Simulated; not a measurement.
# Al6Fe: one candidate of a structure search, part 3 of 3

Aim: relax a trial structure of Al6Fe and see where it ends.

DFT PBE, scalar-relativistic, plane waves, PAW. Earlier steps stand in the parts before.

### Step 4. Relaxation on the finer mesh

The end of the coarse run is made exact in the group found at a tolerance of 0.06 Å and reduced to its primitive cell.

input.yaml reads:

```yaml
crystal:
  lattice:
    - [0.0, 3.868464452, 3.868464452]
    - [3.868464452, 0.0, 3.868464452]
    - [3.868464452, 3.868464452, 0.0]
  atoms:
    - { symbol: Al, position: [0.5, 0.5, 0.0] }
    - { symbol: Al, position: [0.5, 0.0, 0.5] }
    - { symbol: Al, position: [0.0, 0.0, 0.5] }
    - { symbol: Al, position: [0.0, 0.5, 0.0] }
    - { symbol: Al, position: [0.0, 0.5, 0.5] }
    - { symbol: Al, position: [0.5, 0.0, 0.0] }
    - { symbol: Fe, position: [0.0, 0.0, 0.0], spin: 2.27 }
basis:
  ecutwfc: 420
kpoints:
  mp_grid: { grid: [8, 8, 8] }
hamiltonian:
  xc: pbe
scf:
  occupations: { method: gaussian, width: 0.1 }
output:
  forces: true
  stress: true
  eigenvalues: true
  populations: true
magnetization:
  spin_polarized: true
relax:
  adjacent_minimum: "off"
  f_tol: 0.01
  max_steps: 80
  cell: { stress_tol: 0.05 }
```

Launch:

```bash
$ dft run input.yaml --threads 1 --pin off --max-ram 2048MiB --backend cpu --events-out ev --progress --plain --runs-dir out
```

The program printed:

```text
Warning: RAYON_NUM_THREADS=1 ignored (pool sized by the plan → 1); use --threads N
Engine: dft, aarch64-unknown-linux-gnu
Pseudopotentials: kind: paw
Pseudopotential: Al, paw, valence charge 3, recommended cutoff 420 eV (normal), Al.paw
Pseudopotential: Fe, paw, valence charge 16, recommended cutoff 420 eV (normal), Fe.paw
Functional definition: PBE
  parameter kappa = 0.804
  parameter beta = 0.06672455060314922
  exchange = pbe_x(kappa = kappa, mu = beta*pi^2/3)
  correlation = pbe_c(beta = beta)
Crystal: 7 atoms, lattice volume = 115.783 Å³
Basis set: ecut = 420 eV, 2229 PW (Γ), exchange–correlation on 80×80×80 points (8 copies of the dense FFT grid, shifted against one another)
Bands: 26, of which v1, the nominal top of the filled ones, is band 17 counted from 1 (16 counted from 0)
Symmetry: 48 space group operations
Space group: Fm-3m (ITA 225), of the structure as read, at distance tolerance 4.9e-5 Å
Magnetic group: BNS 225.116 (UNI 1618), of the structure as read, at distance tolerance 4.9e-5 Å
k-points: 29 of 512
Non-local potential: Al, projectors of the file, l = 0: 2, l = 1: 2, l = 2: 1
Non-local potential: Fe, projectors of the file, l = 0: 3, l = 1: 2, l = 2: 3, l = 3: 1
PAW form: soft (Blöchl's): semilocal exchange-correlation on the pseudo side does not see the compensation charge
PAW one-centre angular grid: Al, 110 points (default); XC on 64 Gauss nodes
PAW one-centre angular grid: Fe, 590 points (default); XC on 64 Gauss nodes
Initial density: superposition of atomic densities (chi_scale 0.1, normalization cell)
Starting moments: Σ|m| = 2.27 μB on 1 of 7 sites
Initial wavefunctions: pseudopotential atomic-orbital guess
Functional: x = pbe(κ = 0.804, μ = 0.2195149727645171), c = pbe(β = 0.06672455060314922)
SCF iter   1: F=—  HF=-7704.710362 eV  |F-HF|=—  |Δ(HF+E_count)|=         —  Δρ=2.05e-2 (↑1.21e-2 ↓2.05e-2)  dr2=1.20e0  dr2_m=6.68e-2  M=2.511 μB ∫|m|=2.720 μB  β_m=0.30  ethr=3.10e-3  ⟨swp⟩=7.6  Hψ=8083  notcnv=0
Mixer restart at iter 1: flushing history
preconditioner: auto → Kerker (q_TF=auto, 2.224 Å⁻¹)  [metal: Δε(μ)=0.008 eV  Ē_g=6.363 eV  σ=0.100 eV  W_gap=0.04  n_scr=14 (ndim 8)  ℏωp=17.6 eV  f_vac=0.000  D(μ)=5.24/eV (n_scr^D=58)]
spin=Collinear: Kerker preconditioning applied to the charge; magnetization (m = ρ↑ − ρ↓) channel mixes plain (no charge-response kernel on spin).
SCF iter   2: F=—  HF=-7704.661692 eV  |F-HF|=—  |Δ(HF+E_count)|=   4.87e-2  Δρ=1.24e-2 (↑1.24e-2 ↓1.15e-2)  dr2=1.01e0  dr2_m=3.50e-2  M=2.495 μB ∫|m|=2.734 μB  β_m=0.54  ethr=3.10e-3  ⟨swp⟩=2.0  Hψ=2243  notcnv=0  defer=41
SCF iter   3: F=—  HF=-7705.076112 eV  |F-HF|=—  |Δ(HF+E_count)|=   4.14e-1  Δρ=7.94e-3 (↑7.38e-3 ↓7.94e-3)  dr2=6.13e-1  dr2_m=3.42e-3  M=2.502 μB ∫|m|=2.771 μB  β_m=0.77  ethr=2.99e-3  ⟨swp⟩=2.2  Hψ=1974  notcnv=0  defer=129
SCF iter   4: F=—  HF=-7705.183281 eV  |F-HF|=—  |Δ(HF+E_count)|=   1.07e-1  Δρ=5.31e-3 (↑2.09e-3 ↓5.31e-3)  dr2=1.15e-1  dr2_m=3.36e-3  M=2.531 μB ∫|m|=2.830 μB  β_m=0.82  ethr=1.80e-3  ⟨swp⟩=2.6  Hψ=2903  notcnv=0  defer=135
SCF iter   5: F=—  HF=-7705.159116 eV  |F-HF|=—  |Δ(HF+E_count)|=         —  Δρ=4.74e-3 (↑3.73e-3 ↓4.74e-3)  dr2=8.02e-2  dr2_m=3.79e-4  M=2.580 μB ∫|m|=2.878 μB  β_m=0.82  ethr=3.39e-4  ⟨swp⟩=2.2  Hψ=2437  notcnv=0  defer=135
Mixer restart at iter 5: flushing history
SCF iter   6: F=—  HF=-7705.190802 eV  |F-HF|=—  |Δ(HF+E_count)|=   3.17e-2  Δρ=7.07e-3 (↑7.07e-3 ↓4.94e-3)  dr2=1.11e-1  dr2_m=1.23e-3  M=2.569 μB ∫|m|=2.864 μB  β_m=0.41  ethr=2.36e-4  ⟨swp⟩=2.1  Hψ=3305  notcnv=0  defer=134
SCF iter   7: F=—  HF=-7705.172034 eV  |F-HF|=—  |Δ(HF+E_count)|=   1.88e-2  Δρ=1.90e-3 (↑1.90e-3 ↓6.26e-4)  dr2=3.08e-3  dr2_m=6.13e-4  M=2.582 μB ∫|m|=2.878 μB  β_m=0.79  ethr=2.36e-4  ⟨swp⟩=2.1  Hψ=2331  notcnv=0  defer=134
SCF iter   8: F=—  HF=-7705.169798 eV  |F-HF|=—  |Δ(HF+E_count)|=   2.24e-3  Δρ=1.17e-3 (↑7.61e-4 ↓1.17e-3)  dr2=3.95e-3  dr2_m=5.34e-5  M=2.585 μB ∫|m|=2.883 μB  β_m=0.80  ethr=9.06e-6  ⟨swp⟩=2.3  Hψ=2559  notcnv=0  defer=133
SCF iter   9: F=—  HF=-7705.170268 eV  |F-HF|=—  |Δ(HF+E_count)|=   4.69e-4  Δρ=1.26e-4 (↑5.74e-5 ↓1.26e-4)  dr2=5.55e-5  dr2_m=3.42e-6  M=2.584 μB ∫|m|=2.882 μB  β_m=0.90  ethr=9.06e-6  ⟨swp⟩=2.1  Hψ=1977  notcnv=0  defer=133
SCF iter  10: F=—  HF=-7705.170272 eV  |F-HF|=—  |Δ(HF+E_count)|=   4.85e-6  Δρ=1.85e-5 (↑1.63e-5 ↓1.85e-5)  dr2=9.07e-7  dr2_m=2.43e-7  M=2.584 μB ∫|m|=2.881 μB  β_m=0.95  ethr=1.63e-7  ⟨swp⟩=2.1  Hψ=2391  notcnv=0  defer=133
SCF iter  11: F=—  HF=-7705.170273 eV  |F-HF|=—  |Δ(HF+E_count)|=   4.11e-7  Δρ=5.64e-6 (↑3.43e-6 ↓5.64e-6)  dr2=2.29e-7  dr2_m=2.02e-9  M=2.584 μB ∫|m|=2.881 μB  β_m=0.98  ethr=2.67e-9  ⟨swp⟩=2.0  Hψ=2387  notcnv=0  defer=133
SCF iter  12: F=-7705.170273 eV  HF=-7705.170273 eV  |F-HF|=2.96e-9  |Δ(HF+E_count)|=   1.50e-9  Δρ=2.13e-6 (↑1.05e-6 ↓2.13e-6)  dr2=3.83e-9  dr2_m=2.55e-9  M=2.584 μB ∫|m|=2.881 μB  ethr=2.94e-10  ⟨swp⟩=9.1  Hψ=6670  notcnv=0
SCF 1 converged in 12 iterations: F = -7705.170273 eV  dr2 = 3.83e-9
relax step   1: F+E_penalty+E_count = -7705.17027279 eV  Δ(F+E_penalty+E_count) = +0.000e0 eV  max|allowed force component| = 2.117e-30 eV/Å  Δτ_max = 0.0000 Å  P = +0.261 GPa  Ω = 115.783 Å³  (12 SCF iters, dr2 threshold 1.00e-7 eV, accepted)
Crystal: 7 atoms, lattice volume = 116.136 Å³
Initial density: handed on by an earlier stage of this run
Starting moments: Σ|m| = 2.27 μB on 1 of 7 sites; this step starts from the density that it was given
Initial wavefunctions: those handed on with the density
iter 1 solved again at ethr=2.06e-7 eV; its pass at ethr=3.10e-3 eV (dr2=7.02e-5 eV) is discarded
SCF iter   1: F=—  HF=-7705.170442 eV  |F-HF|=—  |Δ(HF+E_count)|=         —  Δρ=3.33e-4 (↑3.33e-4 ↓9.22e-5)  dr2=8.31e-5  dr2_m=4.06e-5  M=2.587 μB ∫|m|=2.887 μB  β_m=0.65  ethr=2.06e-7  ⟨swp⟩=2.0  Hψ=8564  notcnv=0
preconditioner: auto → Kerker (q_TF=auto, 2.026 Å⁻¹)  [metal: Δε(μ)=0.018 eV  Ē_g=6.326 eV  σ=0.100 eV  W_gap=0.10  n_scr=14 (ndim 8)  ℏωp=17.6 eV  f_vac=0.000  D(μ)=5.30/eV (n_scr^D=58)]
spin=Collinear: Kerker preconditioning applied to the charge; magnetization (m = ρ↑ − ρ↓) channel mixes plain (no charge-response kernel on spin).
SCF iter   2: F=—  HF=-7705.170391 eV  |F-HF|=—  |Δ(HF+E_count)|=   5.04e-5  Δρ=1.30e-4 (↑9.80e-5 ↓1.30e-4)  dr2=4.60e-5  dr2_m=5.39e-7  M=2.586 μB ∫|m|=2.886 μB  β_m=0.42  ethr=2.06e-7  ⟨swp⟩=2.0  Hψ=2528  notcnv=0
SCF iter   3: F=—  HF=-7705.170401 eV  |F-HF|=—  |Δ(HF+E_count)|=   9.70e-6  Δρ=9.00e-5 (↑7.72e-5 ↓9.00e-5)  dr2=9.02e-6  dr2_m=6.78e-6  M=2.587 μB ∫|m|=2.887 μB  β_m=0.64  ethr=1.35e-7  ⟨swp⟩=2.0  Hψ=2448  notcnv=0
SCF iter   4: F=—  HF=-7705.170415 eV  |F-HF|=—  |Δ(HF+E_count)|=   1.37e-5  Δρ=6.55e-5 (↑2.52e-5 ↓6.55e-5)  dr2=5.48e-6  dr2_m=2.06e-6  M=2.588 μB ∫|m|=2.888 μB  β_m=0.66  ethr=2.65e-8  ⟨swp⟩=2.0  Hψ=2203  notcnv=0
SCF iter   5: F=—  HF=-7705.170417 eV  |F-HF|=—  |Δ(HF+E_count)|=   2.59e-6  Δρ=5.00e-5 (↑5.00e-5 ↓1.75e-5)  dr2=2.96e-6  dr2_m=3.94e-7  M=2.589 μB ∫|m|=2.890 μB  β_m=0.90  ethr=1.61e-8  ⟨swp⟩=2.2  Hψ=2573  notcnv=0
SCF iter   6: F=—  HF=-7705.170418 eV  |F-HF|=—  |Δ(HF+E_count)|=   7.91e-7  Δρ=1.54e-5 (↑1.54e-5 ↓6.09e-6)  dr2=2.68e-7  dr2_m=4.32e-8  M=2.589 μB ∫|m|=2.890 μB  β_m=0.95  ethr=8.70e-9  ⟨swp⟩=2.3  Hψ=2200  notcnv=0
SCF iter   7: F=—  HF=-7705.170418 eV  |F-HF|=—  |Δ(HF+E_count)|=   7.67e-8  Δρ=2.41e-6 (↑2.41e-6 ↓1.55e-6)  dr2=8.91e-9  dr2_m=1.42e-9  M=2.589 μB ∫|m|=2.889 μB  β_m=0.98  ethr=7.88e-10  ⟨swp⟩=2.1  Hψ=2491  notcnv=0
SCF iter   8: F=-7705.170418 eV  HF=-7705.170418 eV  |F-HF|=1.09e-11  |Δ(HF+E_count)|=   5.32e-9  Δρ=1.84e-7 (↑8.90e-8 ↓1.84e-7)  dr2=4.54e-11  dr2_m=7.31e-12  M=2.589 μB ∫|m|=2.889 μB  ethr=2.62e-11  ⟨swp⟩=1.5  Hψ=4415  notcnv=0
SCF 2 converged in 8 iterations: F = -7705.170418 eV  dr2 = 4.54e-11
relax step   2: F+E_penalty+E_count = -7705.17041835 eV  Δ(F+E_penalty+E_count) = -1.456e-4 eV  max|allowed force component| = 2.179e-30 eV/Å  Δτ_max = 0.0000 Å  P = +0.001 GPa  Ω = 116.136 Å³  energy of the carried Pulay correction = -1.426e-4 eV  (8 SCF iters, dr2 threshold 1.71e-7 eV, accepted)
Initial wavefunctions: pseudopotential atomic-orbital guess (no wavefunctions were taken with the density)
iter 1 solved again at ethr=6.40e-7 eV; its pass at ethr=3.10e-3 eV (dr2=2.18e-4 eV) is discarded
SCF iter   1: F=—  HF=-7705.170552 eV  |F-HF|=—  |Δ(HF+E_count)|=         —  Δρ=1.47e-6 (↑1.31e-6 ↓1.47e-6)  dr2=1.08e-9  dr2_m=1.30e-10  M=2.589 μB ∫|m|=2.889 μB  β_m=0.65  ethr=6.40e-7  ⟨swp⟩=3.0  Hψ=11744  notcnv=0
eigensolver tolerance schedule: the retry pair's looser diagonalisation over-reported the residual by 201249.00 of it (diagonalisation noise at an unbounded share of the residual, at the tolerance the schedule requests for it); recorded, not acted on — ethr = c·dr2/N_el stays at c = 1.0e-1
preconditioner: auto → Kerker (q_TF=auto, 2.026 Å⁻¹)  [metal: Δε(μ)=0.022 eV  Ē_g=6.327 eV  σ=0.100 eV  W_gap=0.12  n_scr=14 (ndim 8)  ℏωp=17.6 eV  f_vac=0.000  D(μ)=5.29/eV (n_scr^D=58)]
spin=Collinear: Kerker preconditioning applied to the charge; magnetization (m = ρ↑ − ρ↓) channel mixes plain (no charge-response kernel on spin).
SCF iter   2: F=—  HF=-7705.170551 eV  |F-HF|=—  |Δ(HF+E_count)|=   1.41e-6  Δρ=7.38e-7 (↑5.89e-7 ↓7.38e-7)  dr2=2.09e-10  dr2_m=5.56e-11  M=2.589 μB ∫|m|=2.889 μB  β_m=0.65  ethr=3.18e-12  ⟨swp⟩=3.4  Hψ=3532  notcnv=0
SCF iter   3: F=—  HF=-7705.170551 eV  |F-HF|=—  |Δ(HF+E_count)|=   1.36e-9  Δρ=1.90e-7 (↑1.90e-7 ↓1.06e-7)  dr2=6.99e-11  dr2_m=6.98e-12  M=2.589 μB ∫|m|=2.889 μB  β_m=0.73  ethr=1.00e-12  ⟨swp⟩=2.1  Hψ=2288  notcnv=0
SCF iter   4: F=-7705.170551 eV  HF=-7705.170551 eV  |F-HF|=5.28e-11  |Δ(HF+E_count)|=  3.91e-11  Δρ=1.83e-7 (↑1.83e-7 ↓1.29e-7)  dr2=5.20e-11  dr2_m=1.61e-12  M=2.589 μB ∫|m|=2.889 μB  ethr=1.00e-12  ⟨swp⟩=4.0  Hψ=5627  notcnv=0
SCF 3 converged in 4 iterations: F = -7705.170551 eV  dr2 = 5.20e-11
relax step   3: F+E_penalty+E_count = -7705.17055108 eV  Δ(F+E_penalty+E_count) = -1.327e-4 eV  max|allowed force component| = 2.282e-30 eV/Å  Δτ_max = 0.0000 Å  P = +0.004 GPa  Ω = 116.136 Å³  stress off target by 3.53e-3 GPa  SCF on the basis re-selected at this cell (its energy is not comparable with the rows above)  (4 SCF iters)
basis re-selected at this cell: Δ(F+E_penalty+E_count) = -1.327e-4 eV, ΔP = +0.002 GPa vs the last step (what re-selecting the basis moved, of the pressure what is left beyond the Pulay correction that the steps carried, after the strain that the cell walked since its last selection, with what the two solves' SCF thresholds leave and, on support functions, any second-order correction that the steps lacked; it is no measure of the basis error at this ecutwfc). This SCF's stress stands 3.53e-3 GPa from its target on what of the cell is left free (relax.cell.stress_tol is 5.00e-2 GPa) and its largest allowed force component is 2.28e-30 eV/Å (relax.f_tol is 1.00e-2 eV/Å): within both
SCF converged after 4 iterations
Magnetization: 2.5889 μB (18.2945 up, 15.7055 down)
Absolute magnetization: 2.8940 μB (∫|ρ↑−ρ↓|, with the PAW one-centre terms)
Spin contamination: 0.1762 ħ² per cell (⟨S²⟩ above its minimum at these occupations)
Per-site moments (μB) at R_I (Å): [(0.03721922778181483, 1.1295032812895591), (0.03721922778181479, 1.1295032812895591), (0.03721922778181449, 1.1295032812895591), (0.03721922778181459, 1.1295032812895591), (0.03721922778181456, 1.1295032812895591), (0.03721922778181461, 1.1295032812895591), (2.1607869487239593, 1.1295032812895591)]
Free energy (F): -7705.170551 eV
Harris-Foulkes:  -7705.170551 eV  (|F-HF|=5.28e-11)
Internal energy: -7705.144083 eV  (E = F + TS)
E sigma→0 (E₀):  -7705.157317 eV
Entropy (-TS):   -0.026468 eV (-3.781 meV/atom)
Fermi energy:    8.353939 eV
--- Per-component energies (eV) ---
  E_band       = -307.725132
  E_kinetic    = 488.129573
  E_local      = -3857.181755  (includes V_loc(G=0)·N_el)
  E_nonlocal   = 283.854278
  E_hartree    = 1713.078075
  E_xc         = -355.114770
  E_vxc        = -323.931285  (∫ρ·V_xc dr)
  E_paw        = -4173.011471  (= ΣΔE_a)
  E_vpaw       = -324.753428  (= ΣTr[D̂ρ^β])
  E_aug_tail   = 0.000843  (compensation charges beyond the density's cutoff)
  E_ewald      = -1804.898856
  E_smearing   = -0.026468  (= −TS)
  E_closure    = -0.000000  (closes the sum)
  Σ components = -7705.170551   (vs F -7705.170551, Δ=0.00e0)
--- Forces (eV/Å), atoms counted from 1 ---
  atom   1  Al     0.00000000    -0.00000000    -0.00000000
  atom   2  Al     0.00000000     0.00000000     0.00000000
  atom   3  Al     0.00000000    -0.00000000     0.00000000
  atom   4  Al     0.00000000     0.00000000     0.00000000
  atom   5  Al     0.00000000    -0.00000000     0.00000000
  atom   6  Al     0.00000000    -0.00000000    -0.00000000
  atom   7  Fe    -0.00000000    -0.00000000     0.00000000
  max |Σ_I F_I| component: 1.41e-29 eV/Å
--- Stress (GPa, compression-positive) ---
        0.003529      -0.000000      -0.000000
       -0.000000       0.003529      -0.000000
       -0.000000      -0.000000       0.003529
  P = ⅓ Tr σ = 0.0035 GPa (0.035 kbar)
--- Band table (eV; the first three rows and the last of 58) ---
  k-point 0 ↑: bands = ["-79.7991", "-45.8702", "-45.8702", "-45.8702", "-2.4112", "3.3860", "3.7394", "3.7394", "3.7394", "5.0614", "5.0614", "5.0614", "5.2979", "5.2979", "6.6147", "6.6147", "6.6147", "7.1514", "7.1514", "7.1514", "7.6505", "9.3496", "9.3496", "9.5719", "15.3138", "15.3138"]
  k-point 1 ↑: bands = ["-79.7991", "-45.8702", "-45.8702", "-45.8702", "-2.2983", "2.5353", "3.6989", "3.6989", "4.1283", "5.0241", "5.0887", "5.0887", "5.1582", "5.1582", "6.3482", "6.6731", "6.6731", "7.2463", "7.2463", "7.3755", "8.3345", "9.7305", "9.7305", "10.0635", "14.0379", "14.0379"]
  k-point 2 ↑: bands = ["-79.7991", "-45.8703", "-45.8702", "-45.8702", "-1.9619", "1.4077", "3.6516", "3.6516", "3.9879", "4.6667", "4.6667", "5.1388", "5.3058", "5.3058", "6.1947", "6.8045", "6.8045", "7.5842", "7.5842", "7.7728", "9.9262", "10.7035", "10.7035", "11.2570", "12.5038", "12.5038"]
  k-point 28 ↓: bands = ["-77.4226", "-43.5465", "-43.5465", "-43.5465", "0.2110", "0.2110", "0.9429", "1.6395", "4.7253", "4.7253", "5.8722", "5.9137", "6.5368", "8.0374", "8.0374", "8.3953", "8.5137", "8.9449", "10.3081", "10.3081", "10.3196", "11.3236", "11.3236", "12.4604", "12.5736", "13.3228"]
--- Relaxed structure (2 steps of the walk, 2 accepted, 1 SCFs on fresh bases) ---
  F+E_penalty+E_count = -7705.17055108 eV   max|allowed force component| = 2.282e-30 eV/Å   (the final SCF, on the basis selected at the relaxed cell)
  cell:  # Å, volume = 116.1357 Å³
    - [-7.006136545231436e-35, 3.872385113077837, 3.872385113077837]
    - [3.872385113077837, -8.279979553455333e-35, 3.872385113077837]
    - [3.872385113077837, 3.872385113077837, -3.1846075205597443e-35]
  atoms:
    - { symbol: Al, position: [0.49999999999999994, 0.49999999999999994, 0.0] }
    - { symbol: Al, position: [0.49999999999999994, 0.0, 0.4999999999999999] }
    - { symbol: Al, position: [8.704002249184925e-37, 8.704002249184925e-37, 0.49999999999999994] }
    - { symbol: Al, position: [0.0, 0.49999999999999994, 0.0] }
    - { symbol: Al, position: [0.0, 0.49999999999999994, 0.4999999999999999] }
    - { symbol: Al, position: [0.49999999999999994, 0.0, 0.0] }
    - { symbol: Fe, position: [-7.006626255225342e-35, 6.55470534423539e-35, 6.358379046838117e-35] }
--- Löwdin populations: 7 sites ---
  site symbol       q [e]    m [muB]
     0     Al      3.0300     0.0661
     1     Al      3.0300     0.0661
     2     Al      3.0300     0.0661
     3     Al      3.0300     0.0661
     4     Al      3.0300     0.0661
     5     Al      3.0300     0.0661
     6     Fe     15.5026     2.1817
  spilling = 0.009328 (of n_electrons = 34.000000)
```

Wall time 34 s (1 thread of Arm Neoverse V2, shared host); peak memory 0.47 GiB.

Relaxation path:

| step | energy from step 1 (eV/cell) | largest force component (eV/Å) | pressure (GPa) | volume (Å³) |
| --- | --- | --- | --- | --- |
| 1 | 0.0000 | 0.0000 | 0.26 | 115.78 |
| 2 | -0.0001 | 0.0000 | 0.00 | 116.14 |
| 3 | -0.0003 | 0.0000 | 0.00 | 116.14 |

Step 1 is the start. Step 3 repeats the geometry before it on a plane-wave basis chosen anew for that cell, so its energy need not be comparable with the rows above.

Lengths and angles in the start's conventional setting:

|  | before | after | change |
| --- | --- | --- | --- |
| a (Å) | 7.737 | 7.745 | +0.1 % |
| b (Å) | 7.737 | 7.745 | +0.1 % |
| c (Å) | 7.737 | 7.745 | +0.1 % |
| volume (Å³/atom) | 16.54 | 16.59 | +0.3 % |
| shortest distance (Å) | 2.735 | 2.738 | +0.1 % |
| space group (0.01 Å) | Fm-3m | Fm-3m | same |

The run keeps the 48 symmetry operations of the start, so it could not have lowered the symmetry.

Site by site:

| atom | moment in the atom's sphere (μB) | Löwdin electrons |
| --- | --- | --- |
| Al1 | 0.04 | 3.03 |
| Al2 | 0.04 | 3.03 |
| Al3 | 0.04 | 3.03 |
| Al4 | 0.04 | 3.03 |
| Al5 | 0.04 | 3.03 |
| Al6 | 0.04 | 3.03 |
| Fe7 | 2.16 | 15.50 |

The Löwdin counts miss 0.32 of the 34 electrons, which the atomic orbitals do not span, so they are no charges.

### Step 5. What came out

What follows sums up all 3 parts. Changes of volume or cell count from the first structure of part 1.

| quantity | value |
| --- | --- |
| symmetry at the end (tolerance 0.05 Å) | space group Fm-3m (No. 225) |
| conventional cell | a = 7.745 Å, b = 7.745 Å, c = 7.745 Å, α = 90.00°, β = 90.00°, γ = 90.00° |
| volume | 16.59 Å³/atom |
| energy over the elements | +0.05 eV/atom |
| gap on the mesh | none (metal) |
| total moment | 2.59 μB/cell |

What this shows: The space group Fm-3m (No. 225) is kept, and the volume per atom grows by 5.6 % from the first guess. With a positive formation energy it can't be a ground state. No finished test with a distortion of lower symmetry is shown, so the end may be a saddle point. Other magnetic orders were not searched.
